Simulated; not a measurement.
**CH₆BNO: single points with varied inputs**

Aim: run CH₆BNO under a spread of inputs, and see what each costs and gives.

Program: an electronic-structure code, Gaussian basis. Level of theory: the settings change from run to run. These are calculated values, not measurements.

### Step 1. The molecule

An earlier PBE0-D4 in a triple-zeta def2 set relaxation fixed the geometry.

SMILES `CNBO`, 10 atoms, charge 0, spin multiplicity 1.

Atoms are counted from 1 here; the program's logs count them from 0.

Bond lengths: C1–N2 1.440 Å, C1–H5 1.095 Å, C1–H6 1.091 Å, C1–H7 1.095 Å, N2–B3 1.395 Å, N2–H8 1.008 Å, B3–O4 1.374 Å, B3–H9 1.203 Å, O4–H10 0.957 Å. Angles: N2–C1–H5 112.0°, N2–C1–H6 109.1°, N2–C1–H7 112.0°, H5–C1–H6 107.8°, H5–C1–H7 107.9°, H6–C1–H7 107.8°, C1–N2–B3 126.3°, C1–N2–H8 115.2°, B3–N2–H8 118.5°, N2–B3–O4 118.7°, N2–B3–H9 119.7°, O4–B3–H9 121.6°, B3–O4–H10 112.4°.

### Step 2. HSE06/cc-pVTZ-DK

This run has charge -1, multiplicity 2, restricted open-shell orbitals, D3(BJ) with three-body dispersion.

in.yaml

```yaml
crystal:
  periodic: [false, false, false]
  atoms:
    - {symbol: C, position_ang: [-1.341412, 0.545848, -0.278270]}
    - {symbol: N, position_ang: [-0.058866, -0.064883, -0.513217]}
    - {symbol: B, position_ang: [0.917225, -0.330951, 0.447695]}
    - {symbol: O, position_ang: [2.091440, -0.921552, 0.048798]}
    - {symbol: H, position_ang: [-2.168431, -0.115660, -0.557471]}
    - {symbol: H, position_ang: [-1.440134, 0.772384, 0.784028]}
    - {symbol: H, position_ang: [-1.457594, 1.483376, -0.832434]}
    - {symbol: H, position_ang: [0.128979, -0.314858, -1.471974]}
    - {symbol: H, position_ang: [0.716745, -0.041918, 1.598168]}
    - {symbol: H, position_ang: [2.695148, -1.062888, 0.777577]}
basis:
  gaussian: {orbitals: cc-pVTZ-DK}
total_charge: -1
magnetization: {spin_polarized: false, initial_magnetization: 1}
hamiltonian: {xc: {name: HSE06}, dispersion: d3bjatm}
output: {forces: true}
```

Command:

```console
dft run in.yaml --threads 2 --pin off --events-out ev --progress --plain --max-ram 4352MiB
```

Output:

```text
Functional definition: HSE06
  name "HSE06"
  cite "Heyd, Scuseria & Ernzerhof, J. Chem. Phys. 118, 8207 (2003) doi:10.1063/1.1564060"
  cite "Krukau, Vydrov, Izmaylov & Scuseria, J. Chem. Phys. 125, 224106 (2006) doi:10.1063/1.2404663"
  cite "Heyd & Scuseria, J. Chem. Phys. 120, 7274 (2004) doi:10.1063/1.1668634"
  cite "Ernzerhof & Perdew, J. Chem. Phys. 109, 3313 (1998) doi:10.1063/1.476928"
  cite "Perdew, Burke & Ernzerhof, Phys. Rev. Lett. 77, 3865 (1996) doi:10.1103/PhysRevLett.77.3865"
  parent pbe
  parameter a = 0.25
  parameter omega = 0.11/bohr
  # The whole range is PBE's own exchange, as in plane waves. The composition of these papers is wPBEh.
  exchange = pbe_x - a*pbe_x_sr(omega) + a*exact_x_sr(omega)
  correlation = pbe_c
1092 factors; their error is unknown
101 factors; integrals over basis functions are off by at most 6.6e-7 eV
mean field evaluation 1: about -5342.6655 eV, gradient 3.7e1 eV
mean field evaluation 2: about -5337.6227 eV, gradient 5.5e1 eV
mean field evaluation 4: about -5345.5630 eV, gradient 1.0e1 eV
mean field evaluation 8: about -5345.7134 eV, gradient 6.2e0 eV
mean field evaluation 16: about -5346.0269 eV, gradient 1.7e-1 eV
mean field evaluation 32: about -5345.9949 eV, gradient 2.1e0 eV
mean field evaluation 64: about -5341.3933 eV, gradient 4.2e1 eV
mean field -5346.02211754 eV, -196.4626891556 hartree, gradient 2.3e-5 eV, S^2 0.750000; 11 other end points of the search recorded, 0 dependent functions left out
the calculation of the forces begins
reference -5346.02216105 eV, -196.4626907545 hartree; 17, 16 occupied and 187, 188 virtual orbitals, 1092 factors
Total energy: -5346.10850380 eV, -196.4658637921 hartree
Relativity: scalar
Atom 0 at    -1.341412     0.545848    -0.278270 Å, force     0.355538    -0.136769     0.123063 eV/Å
Atom 1 at    -0.058866    -0.064883    -0.513217 Å, force     0.171767     0.030647     0.612326 eV/Å
Atom 2 at     0.917225    -0.330951     0.447695 Å, force     0.100135    -0.097736    -0.302808 eV/Å
Atom 3 at     2.091440    -0.921552     0.048798 Å, force    -0.864792     0.202407    -1.045720 eV/Å
Atom 4 at    -2.168431    -0.115660    -0.557471 Å, force    -0.396519    -0.207228    -0.224157 eV/Å
Atom 5 at    -1.440134     0.772384     0.784028 Å, force    -0.041541     0.048436     0.172247 eV/Å
Atom 6 at    -1.457594     1.483376    -0.832434 Å, force    -0.146783     0.354117    -0.320283 eV/Å
Atom 7 at     0.128979    -0.314858    -1.471974 Å, force    -0.188777     0.016372    -0.387625 eV/Å
Atom 8 at     0.716745    -0.041918     1.598168 Å, force     0.082846     0.001013     0.217893 eV/Å
Atom 9 at     2.695148    -1.062888     0.777577 Å, force     0.928126    -0.211258     1.155063 eV/Å
Dipole moment:     0.086335    -0.045515    -0.043239 e Å
```

Wall time 10 s (2 threads of AMD EPYC 9B45, shared host); peak memory 0.61 GiB.

Largest force 1.497 eV/Å.

### Step 3. RPBE/def2-TZVPD

This run has atoms shaken by 0.15 Å, D3(BJ) with three-body dispersion, high accuracy.

in.yaml

```yaml
crystal:
  periodic: [false, false, false]
  atoms:
    - {symbol: C, position_ang: [-1.388552, 0.490037, -0.468984]}
    - {symbol: N, position_ang: [0.039000, -0.129250, -0.323759]}
    - {symbol: B, position_ang: [0.961908, -0.496594, 0.501802]}
    - {symbol: O, position_ang: [2.214017, -0.863621, 0.075844]}
    - {symbol: H, position_ang: [-2.070046, -0.256732, -0.552460]}
    - {symbol: H, position_ang: [-1.276320, 0.873039, 0.619213]}
    - {symbol: H, position_ang: [-1.646977, 1.499088, -0.648114]}
    - {symbol: H, position_ang: [0.154726, -0.251940, -1.560962]}
    - {symbol: H, position_ang: [0.551775, -0.174051, 1.727192]}
    - {symbol: H, position_ang: [2.622909, -0.889397, 0.783646]}
basis:
  gaussian: {orbitals: def2-TZVPD}
hamiltonian: {xc: {name: RPBE}, dispersion: d3bjatm}
accuracy: high
```

Launched as before.

Output:

```text
Functional definition: RPBE
  name "RPBE"
  cite "Hammer, Hansen & Nørskov, Phys. Rev. B 59, 7413 (1999) doi:10.1103/PhysRevB.59.7413"
  cite "Perdew, Burke & Ernzerhof, Phys. Rev. Lett. 77, 3865 (1996) doi:10.1103/PhysRevLett.77.3865"
  parameter kappa = 0.804
  parameter beta = 0.06672455060314922
  exchange = rpbe_x(kappa = kappa, mu = beta*pi^2/3)
  correlation = pbe_c(beta = beta)
3447 factors; integrals over basis functions are off by at most 3.7e-9 eV
mean field evaluation 1: about -5334.0666 eV, gradient 8.6e1 eV
mean field evaluation 2: about -5257.4672 eV, gradient 1.8e2 eV
mean field evaluation 4: about -5347.7673 eV, gradient 1.9e1 eV
mean field evaluation 8: about -5348.5355 eV, gradient 2.0e-1 eV
mean field evaluation 16: about -5348.5316 eV, gradient 4.6e-5 eV
mean field -5348.53160112 eV, -196.5549109761 hartree, gradient 3.2e-8 eV, S^2 0.000000; 0 other end points of the search recorded, 0 dependent functions left out
reference -5348.53160615 eV, -196.5549111610 hartree; 16, 16 occupied and 189, 189 virtual orbitals, 3447 factors
Total energy: -5349.25881983 eV, -196.5816357708 hartree
```

Wall time 4.7 s (2 threads of AMD EPYC 9B45, shared host); peak memory 1 GiB.

### Step 4. LC-wPBE/def2-TZVPP

Set apart from the defaults: charge +1, multiplicity 2, restricted open-shell orbitals, atoms shaken by 0.08 Å, relativity set to none.

in.yaml

```yaml
crystal:
  periodic: [false, false, false]
  atoms:
    - {symbol: C, position_ang: [-1.346310, 0.494357, -0.061240]}
    - {symbol: N, position_ang: [-0.041351, -0.098581, -0.552200]}
    - {symbol: B, position_ang: [0.908473, -0.270691, 0.447774]}
    - {symbol: O, position_ang: [2.114248, -0.985369, 0.092452]}
    - {symbol: H, position_ang: [-2.121773, -0.130403, -0.374458]}
    - {symbol: H, position_ang: [-1.437395, 0.728429, 0.689149]}
    - {symbol: H, position_ang: [-1.303078, 1.476075, -0.667970]}
    - {symbol: H, position_ang: [0.260897, -0.367278, -1.469271]}
    - {symbol: H, position_ang: [0.720078, -0.000008, 1.683208]}
    - {symbol: H, position_ang: [2.690714, -1.078543, 0.816969]}
basis:
  gaussian: {orbitals: def2-TZVPP}
total_charge: 1
magnetization: {spin_polarized: false, initial_magnetization: 1}
hamiltonian: {xc: {name: LC-wPBE}, pseudopotentials: {relativity: none}}
output: {forces: true}
```

The command is unchanged.

Output:

```text
Functional definition: LC-wPBE
  name "LC-wPBE"
  cite "Vydrov & Scuseria, J. Chem. Phys. 125, 234109 (2006) doi:10.1063/1.2409292"
  cite "Heyd & Scuseria, J. Chem. Phys. 120, 7274 (2004) doi:10.1063/1.1668634"
  cite "Ernzerhof & Perdew, J. Chem. Phys. 109, 3313 (1998) doi:10.1063/1.476928"
  cite "Perdew, Burke & Ernzerhof, Phys. Rev. Lett. 77, 3865 (1996) doi:10.1103/PhysRevLett.77.3865"
  parent pbe
  parameter omega = 0.4/bohr
  exchange = pbe_x_sr(omega) + exact_x_lr(omega)
  correlation = pbe_c
1009 factors; their error is unknown
346 factors; integrals over basis functions are off by at most 2.8e-5 eV
mean field evaluation 1: about -5325.6727 eV, gradient 7.7e1 eV
mean field evaluation 2: about -5320.0537 eV, gradient 8.9e1 eV
mean field evaluation 4: about -5335.8296 eV, gradient 5.6e0 eV
mean field evaluation 8: about -5336.0027 eV, gradient 2.0e-1 eV
mean field evaluation 16: about -5335.9846 eV, gradient 9.3e-3 eV
mean field -5335.98462597 eV, -196.0938181440 hartree, gradient 4.6e-5 eV, S^2 0.750000; 0 other end points of the search recorded, 0 dependent functions left out
the calculation of the forces begins
reference -5335.98462597 eV, -196.0938181442 hartree; 16, 15 occupied and 192, 193 virtual orbitals, 1009 factors
Total energy: -5335.98462597 eV, -196.0938181442 hartree
Atom 0 at    -1.346310     0.494357    -0.061240 Å, force     5.031400    -5.433953   -27.348303 eV/Å
Atom 1 at    -0.041351    -0.098581    -0.552200 Å, force    -3.229515     1.354010     1.517087 eV/Å
Atom 2 at     0.908473    -0.270691     0.447774 Å, force     6.044998    -2.594139     4.293621 eV/Å
Atom 3 at     2.114248    -0.985369     0.092452 Å, force    -4.822800     2.452469    -1.160542 eV/Å
Atom 4 at    -2.121773    -0.130403    -0.374458 Å, force    -1.433716    -0.744650    -0.993760 eV/Å
Atom 5 at    -1.437395     0.728429     0.689149 Å, force    -1.367153     6.635333    25.069578 eV/Å
Atom 6 at    -1.303078     1.476075    -0.667970 Å, force    -0.739906    -1.290291     0.380771 eV/Å
Atom 7 at     0.260897    -0.367278    -1.469271 Å, force    -0.797111    -0.032897    -1.292690 eV/Å
Atom 8 at     0.720078    -0.000008     1.683208 Å, force     0.068052    -0.049211    -1.998345 eV/Å
Atom 9 at     2.690714    -1.078543     0.816969 Å, force     1.245753    -0.296671     1.532584 eV/Å
Dipole moment:    -0.456966     0.259793    -0.102357 e Å
```

It took 2.4 s on 2 threads of AMD EPYC 9B45, shared host; peak memory 0.41 GiB.

Largest force 28.333 eV/Å.

### Step 5. PBE/aug-cc-pVDZ

Options: atoms shaken by 0.08 Å.

in.yaml

```yaml
crystal:
  periodic: [false, false, false]
  atoms:
    - {symbol: C, position_ang: [-1.322023, 0.485265, -0.401883]}
    - {symbol: N, position_ang: [-0.026573, 0.015253, -0.428610]}
    - {symbol: B, position_ang: [0.839702, -0.322516, 0.342654]}
    - {symbol: O, position_ang: [2.164779, -0.882173, 0.034639]}
    - {symbol: H, position_ang: [-2.288846, -0.083210, -0.627064]}
    - {symbol: H, position_ang: [-1.477170, 0.607769, 0.822081]}
    - {symbol: H, position_ang: [-1.357071, 1.544347, -0.741734]}
    - {symbol: H, position_ang: [0.178838, -0.259129, -1.568639]}
    - {symbol: H, position_ang: [0.716207, -0.034132, 1.587577]}
    - {symbol: H, position_ang: [2.703264, -1.078170, 0.691966]}
basis:
  gaussian: {orbitals: aug-cc-pVDZ}
hamiltonian: {xc: {name: PBE}}
output: {forces: true}
```

Same command.

Output:

```text
Functional definition: PBE
  name "PBE"
  cite "Perdew, Burke & Ernzerhof, Phys. Rev. Lett. 77, 3865 (1996) doi:10.1103/PhysRevLett.77.3865"
  parent pbe
  parameter kappa = 0.804
  parameter beta = 0.06672455060314922
  exchange = pbe_x(kappa = kappa, mu = beta*pi^2/3)
  correlation = pbe_c(beta = beta)
1224 factors; their error is unknown
mean field evaluation 1: about -5324.0434 eV, gradient 9.1e1 eV
mean field evaluation 2: about -5222.9218 eV, gradient 2.0e2 eV
mean field evaluation 4: about -5340.3294 eV, gradient 2.5e1 eV
mean field evaluation 8: about -5341.6876 eV, gradient 1.4e-1 eV
mean field evaluation 16: about -5341.6515 eV, gradient 1.7e-3 eV
mean field -5341.65146966 eV, -196.3020708087 hartree, gradient 5.0e-5 eV, S^2 0.000000; 0 other end points of the search recorded, 0 dependent functions left out
the calculation of the forces begins
reference -5341.65154800 eV, -196.3020736875 hartree; 16, 16 occupied and 130, 130 virtual orbitals, 1224 factors
Total energy: -5341.65154800 eV, -196.3020736875 hartree
Atom 0 at    -1.322023     0.485265    -0.401883 Å, force    -3.130053     2.307668     5.114106 eV/Å
Atom 1 at    -0.026573     0.015253    -0.428610 Å, force    -6.643599     0.296822   -14.090462 eV/Å
Atom 2 at     0.839702    -0.322516     0.342654 Å, force    11.136865    -3.388246    10.423885 eV/Å
Atom 3 at     2.164779    -0.882173     0.034639 Å, force    -6.008352     2.021951    -6.014279 eV/Å
Atom 4 at    -2.288846    -0.083210    -0.627064 Å, force     1.526164    -0.053281    -0.584032 eV/Å
Atom 5 at    -1.477170     0.607769     0.822081 Å, force    -0.080234     0.081720    -2.383542 eV/Å
Atom 6 at    -1.357071     1.544347    -0.741734 Å, force    -0.394756    -0.309498    -0.355929 eV/Å
Atom 7 at     0.178838    -0.259129    -1.568639 Å, force    -0.008781     0.724129     3.394841 eV/Å
Atom 8 at     0.716207    -0.034132     1.587577 Å, force    -0.171670    -0.383735    -0.950813 eV/Å
Atom 9 at     2.703264    -1.078170     0.691966 Å, force     3.774416    -1.297532     5.446226 eV/Å
Dipole moment:    -0.331003     0.069701    -0.133360 e Å
```

It took 1.1 s on 2 threads of AMD EPYC 9B45, shared host.

Largest force 15.626 eV/Å, dipole 1.75 D.

(Continued in part 2 of 2.)
